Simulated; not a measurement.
# Ge: response to strain

Ge is deformed so: equal xx and yy strain of -2 %. What stress and forces result, by LAPW, PAW and all-electron datasets made for the crystal?

Method: DFT PBEsol, scalar-relativistic.

## (1) Starting point

Symmetry: P6_3/mmc, No. 194, hexagonal system. The conventional cell has a = 3.998 Å, b = 3.998 Å, c = 6.599 Å, α = 90.00°, β = 90.00°, γ = 120.00°. Ge (site symmetry 3m) is surrounded by 4 Ge at 2.45 to 2.47 Å.

Coordinates:

```
CELL_PARAMETERS angstrom
3.99759 0.00000 0.00000
-1.99879 3.46201 0.00000
0.00000 0.00000 6.59938
ATOMIC_POSITIONS crystal
Ge 0.66667 0.33333 0.06290
Ge 0.33333 0.66667 0.56290
Ge 0.66667 0.33333 0.43710
Ge 0.33333 0.66667 0.93710
```

Atoms are numbered in the order of the input: Ge1, Ge2, Ge3, Ge4.

## (2) After the deformation

Space group P6_3/mmc before, P6_3/mmc after.

## (3) All-electron LAPW

input.yaml reads:

```yaml
crystal:
  lattice:
    - [3.9176341263, 0.0, 0.0]
    - [-1.9588170631, 3.3927706761, 0.0]
    - [0.0, 0.0, 6.59937795]
  atoms:
    - { symbol: Ge, position: [0.6666666667, 0.3333333333, 0.06290125] }
    - { symbol: Ge, position: [0.3333333333, 0.6666666667, 0.56290125] }
    - { symbol: Ge, position: [0.6666666667, 0.3333333333, 0.43709875] }
    - { symbol: Ge, position: [0.3333333333, 0.6666666667, 0.93709875] }
kpoints:
  mp_grid: { grid: [11, 11, 6] }
  band_path:
    path:
      - [0.0, 0.0, 0.0]
      - [0.5, 0.0, 0.0]
      - [0.3333333333, 0.3333333333, 0.0]
      - [0.0, 0.0, 0.0]
      - [0.0, 0.0, 0.5]
      - [0.5, 0.0, 0.5]
      - [0.3333333333, 0.3333333333, 0.5]
      - [0.0, 0.0, 0.5]
      - [0.5, 0.0, 0.5]
    npoints: 5
scf:
  occupations: { method: fermi_dirac, width: 0.05 }
hamiltonian:
  xc: pbesol
  pseudopotentials: { kind: all_electron, lapw: { basis_error: 0.001 } }
output:
  forces: true
  stress: true
  eigenvalues: true
```

Started as:

```bash
> dft run input.yaml --threads 1 --pin off --max-ram 6144MiB --backend cpu --events-out ev --progress --plain --runs-dir out
```

The log of the run:

```text
LAPW: plane waves up to 9.308 Å⁻¹, error target 1.0e-3 eV per atom; small_component_spin mean_spin; Ge in spheres of 1.205 Å, 22 of its electrons in bands, Dirac shells []
Engine: dft
Pseudopotentials: kind: all_electron
Pseudopotential: Ge, LAPW, valence charge 22, Koelling and Harmon's equation, gaussian nucleus
Functional definition: PBEsol
  exchange = pbesol_x
  correlation = pbesol_c
Crystal: 4 atoms, lattice volume = 87.717 Å³
Basis set: ecut = 330.07046994094094 eV, 1177 PW (Γ), exchange–correlation at level 2
Bands: 53, of which v1, the nominal top of the filled ones, is band 44 counted from 1 (43 counted from 0)
Symmetry: 24 space group operations
Space group: P63/mmc (ITA 194), of the structure as read, at distance tolerance 4.4e-5 Å
k-points: 64 of 726
Non-local potential: Ge, projectors of the file, none
Initial density: superposition of atomic densities (chi_scale 0.1, normalization cell)
Initial wavefunctions: plane waves of lowest kinetic energy (no species holds an atomic orbital)
Functional: x = pbesol(κ = 0.804, μ = 0.12345679012345678), c = pbesol(β = 0.046)
iter 1 solved again at ethr=9.87e-4 eV; its pass at ethr=1.00e-1 eV (dr2=8.69e-1 eV) is discarded
SCF iter   1: F=—  HF=-228299.504218 eV  |F-HF|=—  |Δ(HF+E_count)|=         —  Δρ=3.02e-2  dr2=8.73e-1  ethr=9.87e-4  ⟨swp⟩=2.0  Hψ=20851  notcnv=0
preconditioner: auto → Resta (q_TF=auto, 2.730 Å⁻¹)  ε∞=2.5  [insulator: Δε(μ)=0.159 eV  Ē_g=23.936 eV  σ=0.050 eV  W_gap=0.66  n_scr=34 (ndim 8)  ℏωp=29.7 eV  f_vac=0.071  D(μ)=0.04/eV (n_scr^D=0)  ε∞_Penn≈2.5]
SCF iter   2: F=—  HF=-228299.337031 eV  |F-HF|=—  |Δ(HF+E_count)|=   1.67e-1  Δρ=1.78e-2  dr2=3.48e-1  ethr=9.87e-4  ⟨swp⟩=2.0  Hψ=9996  notcnv=0
preconditioner: auto → Kerker (q_TF=auto, 2.730 Å⁻¹)  [metal: Δε(μ)=0.110 eV  Ē_g=24.173 eV  σ=0.050 eV  W_gap=0.49  n_scr=34 (ndim 8)  ℏωp=29.7 eV  f_vac=0.099  D(μ)=0.07/eV (n_scr^D=0)]
iter 3 solved again at ethr=2.60e-5 eV; its pass at ethr=3.96e-4 eV (dr2=2.28e-2 eV) is discarded
SCF iter   3: F=—  HF=-228299.296352 eV  |F-HF|=—  |Δ(HF+E_count)|=   4.07e-2  Δρ=3.71e-3  dr2=2.28e-2  ethr=2.60e-5  ⟨swp⟩=2.0  Hψ=16971  notcnv=0
SCF iter   4: F=—  HF=-228299.244975 eV  |F-HF|=—  |Δ(HF+E_count)|=   5.14e-2  Δρ=1.99e-3  dr2=5.28e-3  ethr=2.59e-5  ⟨swp⟩=2.0  Hψ=9483  notcnv=0
SCF iter   5: F=—  HF=-228299.245754 eV  |F-HF|=—  |Δ(HF+E_count)|=         —  Δρ=6.51e-4  dr2=5.30e-4  ethr=6.00e-6  ⟨swp⟩=2.3  Hψ=9514  notcnv=0
the basis was enlarged: its passes take 227.0 KiB over the memory plan, 1 of 1 planned eigensolver slots
SCF iter   6: F=—  HF=-228299.246307 eV  |F-HF|=—  |Δ(HF+E_count)|=   5.53e-4  Δρ=2.22e-4  dr2=5.30e-5  ethr=6.02e-7  ⟨swp⟩=3.0  Hψ=9931  notcnv=0
SCF iter   7: F=—  HF=-228299.246393 eV  |F-HF|=—  |Δ(HF+E_count)|=   8.57e-5  Δρ=5.35e-5  dr2=3.83e-6  ethr=6.03e-8  ⟨swp⟩=3.0  Hψ=9992  notcnv=0
SCF iter   8: F=—  HF=-228299.246397 eV  |F-HF|=—  |Δ(HF+E_count)|=   3.97e-6  Δρ=2.86e-5  dr2=1.23e-6  ethr=4.36e-9  ⟨swp⟩=3.0  Hψ=9843  notcnv=0
SCF iter   9: F=-228299.246398 eV  HF=-228299.246398 eV  |F-HF|=2.49e-8  |Δ(HF+E_count)|=   8.54e-7  Δρ=6.27e-6  dr2=4.55e-8  ethr=1.40e-9  ⟨swp⟩=3.0  Hψ=9994  notcnv=0
SCF 1 converged in 9 iterations: F = -228299.246398 eV  dr2 = 4.55e-8
NSCF: frozen V_eff on 41 k-points
SCF converged after 9 iterations
Free energy (F): -228299.246398 eV
Harris-Foulkes:  -228299.246398 eV  (|F-HF|=2.49e-8)
Internal energy: -228299.245118 eV  (E = F + TS)
E sigma→0 (E₀):  -228299.245758 eV
Entropy (-TS):   -0.001280 eV (-0.320 meV/atom)
Fermi energy:    10.483455 eV
--- Per-component energies (eV) ---
  E_band       = -4137.855371
  E_kinetic    = 233067.229581
  E_xc         = -8513.437488
  E_electrostatic = -452853.037211  (all electrons and nuclei)
  E_smearing   = -0.001280  (= −TS)
  E_closure    = 0.000000  (closes the sum)
  E_atoms      = -228279.676078  (free atoms, spherical and without spin; not in F)
  Σ components = -228299.246398   (vs F -228299.246398, Δ=0.00e0)
  Basis errors (estimates in eV, not in F): energy 4.5e-4 per atom: plane waves 4.0e-4 (2.4e-4 summed), levels above the bands 1.2e-63, relativity 1.2e-8, radial functions 4.5e-5, core shells 5.2e-11; eigenvalues (radial functions only) 3.3e-7; not estimated: angular momenta, meshes, grids; target (lapw.basis_error) 1.0e-3; muffin-tin radii Ge 1.205 Å
--- Forces (eV/Å), atoms counted from 1 ---
  atom   1  Ge    -0.00000000     0.00000000     0.22515310
  atom   2  Ge     0.00000000    -0.00000000     0.22515310
  atom   3  Ge    -0.00000000     0.00000000    -0.22515310
  atom   4  Ge     0.00000000    -0.00000000    -0.22515310
  max |Σ_I F_I| component: 2.78e-17 eV/Å
--- Stress (GPa, compression-positive) ---
        4.267622      -0.000000       0.000000
       -0.000000       4.267622       0.000000
        0.000000       0.000000       0.343698
  P = ⅓ Tr σ = 2.9596 GPa (29.596 kbar)
--- Band table (eV; the first three rows and the last of 64) ---
  k-point 0: bands = ["-153.1118", "-153.1113", "-153.1094", "-153.1089", "-100.4289", "-100.4273", "-100.4229", "-100.4229", "-100.4224", "-100.4224", "-100.4220", "-100.4204", "-100.4113", "-100.4113", "-100.4108", "-100.4108", "-14.5845", "-14.5845", "-14.5459", "-14.5459", "-14.5215", "-14.5129", "-14.5094", "-14.5094", "-14.4576", "-14.4576", "-14.3066", "-14.3045", "-14.3045", "-14.2957", "-14.2678", "-14.2678", "-14.2540", "-14.2540", "-14.2193", "-14.2193", "-2.7293", "-0.7212", "2.6090", "8.9420", "8.9420", "10.1857", "10.5141", "10.5141", "10.5476", "10.6187", "12.7392", "12.7392", "13.0006", "14.9909", "14.9909", "16.4598", "17.8242"]
  k-point 1: bands = ["-153.1118", "-153.1113", "-153.1094", "-153.1089", "-100.4288", "-100.4274", "-100.4229", "-100.4229", "-100.4224", "-100.4224", "-100.4219", "-100.4205", "-100.4113", "-100.4113", "-100.4108", "-100.4108", "-14.5825", "-14.5825", "-14.5500", "-14.5500", "-14.5205", "-14.5131", "-14.5049", "-14.5049", "-14.4610", "-14.4610", "-14.3063", "-14.3019", "-14.3019", "-14.2968", "-14.2713", "-14.2713", "-14.2502", "-14.2502", "-14.2212", "-14.2212", "-2.6460", "-0.9753", "3.0372", "8.6650", "9.0152", "9.0152", "10.3431", "10.3431", "10.6339", "11.8360", "12.9111", "12.9111", "13.0711", "14.7999", "14.7999", "16.7048", "18.0786"]
  k-point 2: bands = ["-153.1117", "-153.1114", "-153.1093", "-153.1090", "-100.4285", "-100.4278", "-100.4228", "-100.4228", "-100.4225", "-100.4225", "-100.4215", "-100.4207", "-100.4112", "-100.4112", "-100.4109", "-100.4109", "-14.5769", "-14.5769", "-14.5588", "-14.5588", "-14.5182", "-14.5139", "-14.4947", "-14.4947", "-14.4702", "-14.4702", "-14.3050", "-14.2995", "-14.2953", "-14.2953", "-14.2783", "-14.2783", "-14.2425", "-14.2425", "-14.2264", "-14.2264", "-2.3995", "-1.4934", "4.0735", "6.9898", "9.2285", "9.2285", "9.9643", "9.9643", "10.8890", "11.7796", "13.3160", "13.3160", "14.3488", "14.3488", "14.3693", "17.1951", "17.7602"]
  k-point 63: bands = ["-153.1106", "-153.1106", "-153.1101", "-153.1101", "-100.4291", "-100.4291", "-100.4237", "-100.4237", "-100.4233", "-100.4233", "-100.4160", "-100.4160", "-100.4147", "-100.4147", "-100.4100", "-100.4100", "-14.6011", "-14.6011", "-14.5640", "-14.5640", "-14.5016", "-14.5016", "-14.4252", "-14.4252", "-14.4074", "-14.4074", "-14.3709", "-14.3709", "-14.3441", "-14.3441", "-14.3075", "-14.3075", "-14.2317", "-14.2317", "-14.1925", "-14.1925", "0.5084", "0.5084", "2.0939", "2.0939", "5.9295", "5.9295", "8.1809", "8.1809", "11.5337", "11.5337", "14.3852", "14.3852", "15.7403", "15.7403", "17.6419", "17.6419", "18.4529"]
```

Run time: 2 min. Hardware: 1 thread of Arm Neoverse V2, shared host; peak memory 0.69 GiB.

This run gives: pressure 2.96 GPa; gap 0.03 eV, direct at Γ; largest force 0.225 eV/Å.

## (4) PAW with frozen cores

input.yaml reads:

```yaml
crystal:
  lattice:
    - [3.9176341263, 0.0, 0.0]
    - [-1.9588170631, 3.3927706761, 0.0]
    - [0.0, 0.0, 6.59937795]
  atoms:
    - { symbol: Ge, position: [0.6666666667, 0.3333333333, 0.06290125] }
    - { symbol: Ge, position: [0.3333333333, 0.6666666667, 0.56290125] }
    - { symbol: Ge, position: [0.6666666667, 0.3333333333, 0.43709875] }
    - { symbol: Ge, position: [0.3333333333, 0.6666666667, 0.93709875] }
kpoints:
  mp_grid: { grid: [11, 11, 6] }
scf:
  occupations: { method: fermi_dirac, width: 0.05 }
hamiltonian:
  xc: pbesol
  pseudopotentials: { kind: paw }
output:
  forces: true
  stress: true
  eigenvalues: true
  efg: { contact_densities: true }
  write_density: true
  write_potential: true
  elf: true
  volumetric_format: npy
```

Started as:

```bash
> dft run input.yaml --threads 1 --pin off --max-ram 6144MiB --backend cpu --events-out ev --progress --plain --runs-dir out
```

The log of the run:

```text
Engine: dft
Pseudopotentials: kind: paw
Pseudopotential: Ge, paw, valence charge 14, recommended cutoff 420 eV (normal)
Functional definition: PBEsol
  exchange = pbesol_x
  correlation = pbesol_c
Crystal: 4 atoms, lattice volume = 87.717 Å³
Basis set: ecut = 420 eV, 1739 PW (Γ), exchange–correlation on 54×54×90 points (8 copies of the dense FFT grid, shifted against one another)
Bands: 34, of which v1, the nominal top of the filled ones, is band 28 counted from 1 (27 counted from 0)
Symmetry: 24 space group operations
Space group: P63/mmc (ITA 194), of the structure as read, at distance tolerance 4.4e-5 Å
k-points: 64 of 726
Non-local potential: Ge, projectors of the file, l = 0: 2, l = 1: 2, l = 2: 3, l = 3: 1
PAW form: soft (Blöchl's): semilocal exchange-correlation on the pseudo side does not see the compensation charge
PAW frozen core: Ge, regenerated for the run's functional, and the local potential with it (the file was generated under x = pbe(κ = 0.804, μ = 0.2195149727645171), c = pbe(β = 0.06672455060314922))
PAW one-centre angular grid: Ge, 590 points (default); XC on 64 Gauss nodes
Initial density: superposition of atomic densities (neutral atoms: chi_scale 0, normalization atom), corrected by the library's trained network
Initial wavefunctions: pseudopotential atomic-orbital guess
Functional: x = pbesol(κ = 0.804, μ = 0.12345679012345678), c = pbesol(β = 0.046)
SCF iter   1: F=—  HF=-17013.880540 eV  |F-HF|=—  |Δ(HF+E_count)|=         —  Δρ=2.09e-3  dr2=4.15e-3  ethr=1.77e-3  ⟨swp⟩=6.1  Hψ=8415  notcnv=0
preconditioner: auto → Resta (q_TF=auto, 2.532 Å⁻¹)  ε∞=2.7  [insulator: Δε(μ)=0.171 eV  Ē_g=22.632 eV  σ=0.050 eV  W_gap=0.60  n_scr=22 (ndim 8)  ℏωp=29.7 eV  f_vac=0.062  D(μ)=0.13/eV (n_scr^D=0)  ε∞_Penn≈2.7]
SCF iter   2: F=—  HF=-17013.877074 eV  |F-HF|=—  |Δ(HF+E_count)|=   3.47e-3  Δρ=1.34e-3  dr2=1.53e-3  ethr=7.40e-6  ⟨swp⟩=2.1  Hψ=4475  notcnv=0  defer=1
SCF iter   3: F=—  HF=-17013.877232 eV  |F-HF|=—  |Δ(HF+E_count)|=   1.58e-4  Δρ=6.97e-4  dr2=1.91e-4  ethr=2.73e-6  ⟨swp⟩=2.0  Hψ=3913  notcnv=0  defer=1
SCF iter   4: F=—  HF=-17013.876955 eV  |F-HF|=—  |Δ(HF+E_count)|=   2.76e-4  Δρ=1.87e-4  dr2=2.04e-5  ethr=3.41e-7  ⟨swp⟩=2.0  Hψ=3913  notcnv=0  defer=1
SCF iter   5: F=—  HF=-17013.876918 eV  |F-HF|=—  |Δ(HF+E_count)|=   3.71e-5  Δρ=1.27e-4  dr2=6.34e-6  ethr=3.65e-8  ⟨swp⟩=2.0  Hψ=2360  notcnv=0  defer=1
SCF iter   6: F=—  HF=-17013.876915 eV  |F-HF|=—  |Δ(HF+E_count)|=   3.01e-6  Δρ=2.95e-5  dr2=3.53e-7  ethr=1.13e-8  ⟨swp⟩=2.0  Hψ=3795  notcnv=0  defer=1
SCF iter   7: F=-17013.876915 eV  HF=-17013.876915 eV  |F-HF|=3.55e-9  |Δ(HF+E_count)|=   3.49e-7  Δρ=2.16e-6  dr2=2.33e-9  ethr=1.79e-10  ⟨swp⟩=9.5  Hψ=14270  notcnv=0
SCF 1 converged in 7 iterations: F = -17013.876915 eV  dr2 = 2.33e-9
SCF converged after 7 iterations
Free energy (F): -17013.876915 eV
Harris-Foulkes:  -17013.876915 eV  (|F-HF|=3.55e-9)
Internal energy: -17013.875618 eV  (E = F + TS)
E sigma→0 (E₀):  -17013.876267 eV
Entropy (-TS):   -0.001297 eV (-0.324 meV/atom)
Fermi energy:    9.022834 eV
--- Per-component energies (eV) ---
  E_band       = -584.540328
  E_kinetic    = 448.390556
  E_local      = -9810.790250  (includes V_loc(G=0)·N_el)
  E_nonlocal   = 1681.972203
  E_hartree    = 4305.612865
  E_xc         = -300.931559
  E_vxc        = -260.340093  (∫ρ·V_xc dr)
  E_paw        = -7917.437355  (= ΣΔE_a)
  E_vpaw       = -1254.995477  (= ΣTr[D̂ρ^β])
  E_aug_tail   = 0.001374  (compensation charges beyond the density's cutoff)
  E_ewald      = -5424.365197
  E_core_change = 3.671745  (= ΣΔE_core)
  E_smearing   = -0.001297  (= −TS)
  E_closure    = 0.000000  (closes the sum)
  Σ components = -17013.876915   (vs F -17013.876915, Δ=0.00e0)
--- Forces (eV/Å), atoms counted from 1 ---
  atom   1  Ge     0.00000000     0.00000000     0.22582971
  atom   2  Ge    -0.00000000    -0.00000000     0.22582971
  atom   3  Ge     0.00000000     0.00000000    -0.22582971
  atom   4  Ge     0.00000000    -0.00000000    -0.22582971
  max |Σ_I F_I| component: 3.24e-17 eV/Å
--- Stress (GPa, compression-positive) ---
        4.272634       0.000000       0.000000
        0.000000       4.272634       0.000000
        0.000000       0.000000       0.343839
  P = ⅓ Tr σ = 2.9630 GPa (29.630 kbar)
--- PAW observables at the nuclei: V_zz in 10²¹ V/m², potentials from the cell's mean, atoms counted from 1 ---
  atom   1  Ge V_zz =    +2.213308   η = 0.0000   by run symmetry: allowed
            electrostatic potential = -4321.821364 V   contact ρ = 209847.369292 e/Å³
  atom   2  Ge V_zz =    +2.213308   η = 0.0000   by run symmetry: allowed
            electrostatic potential = -4321.821364 V   contact ρ = 209847.369292 e/Å³
  atom   3  Ge V_zz =    +2.213308   η = 0.0000   by run symmetry: allowed
            electrostatic potential = -4321.821364 V   contact ρ = 209847.369292 e/Å³
  atom   4  Ge V_zz =    +2.213308   η = 0.0000   by run symmetry: allowed
            electrostatic potential = -4321.821364 V   contact ρ = 209847.369292 e/Å³
--- Band table (eV; the first three rows and the last of 64) ---
  k-point 0: bands = ["-16.0415", "-16.0415", "-16.0029", "-16.0029", "-15.9787", "-15.9701", "-15.9662", "-15.9662", "-15.9144", "-15.9144", "-15.7640", "-15.7613", "-15.7613", "-15.7531", "-15.7249", "-15.7249", "-15.7108", "-15.7108", "-15.6765", "-15.6765", "-4.1891", "-2.1807", "1.1489", "7.4829", "7.4829", "8.7268", "9.0555", "9.0555", "9.0851", "9.1533", "11.2783", "11.2783", "11.5392", "13.5297"]
  k-point 1: bands = ["-16.0395", "-16.0395", "-16.0069", "-16.0069", "-15.9778", "-15.9703", "-15.9617", "-15.9617", "-15.9178", "-15.9178", "-15.7636", "-15.7587", "-15.7587", "-15.7542", "-15.7283", "-15.7283", "-15.7071", "-15.7071", "-15.6783", "-15.6783", "-4.1058", "-2.4349", "1.5771", "7.2042", "7.5561", "7.5561", "8.8844", "8.8844", "9.1715", "10.3719", "11.4504", "11.4504", "11.6102", "13.3389"]
  k-point 2: bands = ["-16.0338", "-16.0338", "-16.0157", "-16.0157", "-15.9755", "-15.9712", "-15.9515", "-15.9515", "-15.9269", "-15.9269", "-15.7624", "-15.7569", "-15.7521", "-15.7521", "-15.7353", "-15.7353", "-15.6995", "-15.6995", "-15.6836", "-15.6836", "-3.8593", "-2.9531", "2.6135", "5.5293", "7.7694", "7.7694", "8.5055", "8.5055", "9.4265", "10.3164", "11.8554", "11.8554", "12.8881", "12.8881"]
  k-point 63: bands = ["-16.0579", "-16.0579", "-16.0212", "-16.0212", "-15.9587", "-15.9587", "-15.8821", "-15.8821", "-15.8642", "-15.8642", "-15.8277", "-15.8277", "-15.8010", "-15.8010", "-15.7646", "-15.7646", "-15.6890", "-15.6890", "-15.6495", "-15.6495", "-0.9513", "-0.9513", "0.6342", "0.6342", "4.4700", "4.4700", "6.7213", "6.7213", "10.0722", "10.0722", "12.9251", "12.9251", "14.2784", "14.2784"]
```

Wall time 14 s (1 thread of Arm Neoverse V2, shared host); peak memory 0.44 GiB.


Density in a lattice plane of the grid's cell (edges 3.92 and 6.60 Å, at 0.333 of the third edge), which holds Ge.

Ten even steps from ' ' (0.03 e/Å³) to '@' (39.30 e/Å³):
```
                            
                            
                            
                            
                            
                            
                            
                            
                            
                  ::..      
                --@@##..    
                ..++==..    
                            
                            
                            
                            
                            
                ::**==..    
                --@@##..    
                  ....      
```
Columns run along the first of these edges and rows up along the second, over one cell in 14 and 20 even steps from the bottom left corner. Atoms in the plane (fractional): Ge at (0.67, 0.06), Ge at (0.67, 0.44).

ELF in the same plane.

Ten even steps from ' ' (0.02) to '@' (0.74):
```
%%**++++##%%%%**======++**%%
**++++++++**##**++====++**##
==============------------==
::======--::....        ....
::--====--::..            ..
::======--::....        ....
==============------------==
**++++++++**##**++====++**##
%%**++++##%%%%**======++**%%
%%##++**##%%##++::  ..--++##
%%**++++##%%**--      ..==**
**++--==++**++==..    ..==++
==::....--++++++--::--==++++
::..    ..--**************++
::      ..--**%%@@@@@@@@%%++
::..    ..--**####****##**++
==::....--++++++--::--==++++
**++--==++**++==..    ..==++
%%**++++##%%**--      ..==**
%%##++**##%%##++::  ..--++##
```
Columns run along the first of these edges and rows up along the second, over one cell in 14 and 20 even steps from the bottom left corner. Atoms in the plane (fractional): Ge at (0.67, 0.06), Ge at (0.67, 0.44).

Both are smooth fields of the valence electrons: close to the nuclei they are not physical.

Outside the cores ELF peaks at 0.76 on the Ge–Ge line, 1.2 Å from Ge.

(Part 1 of 2 ends here.)
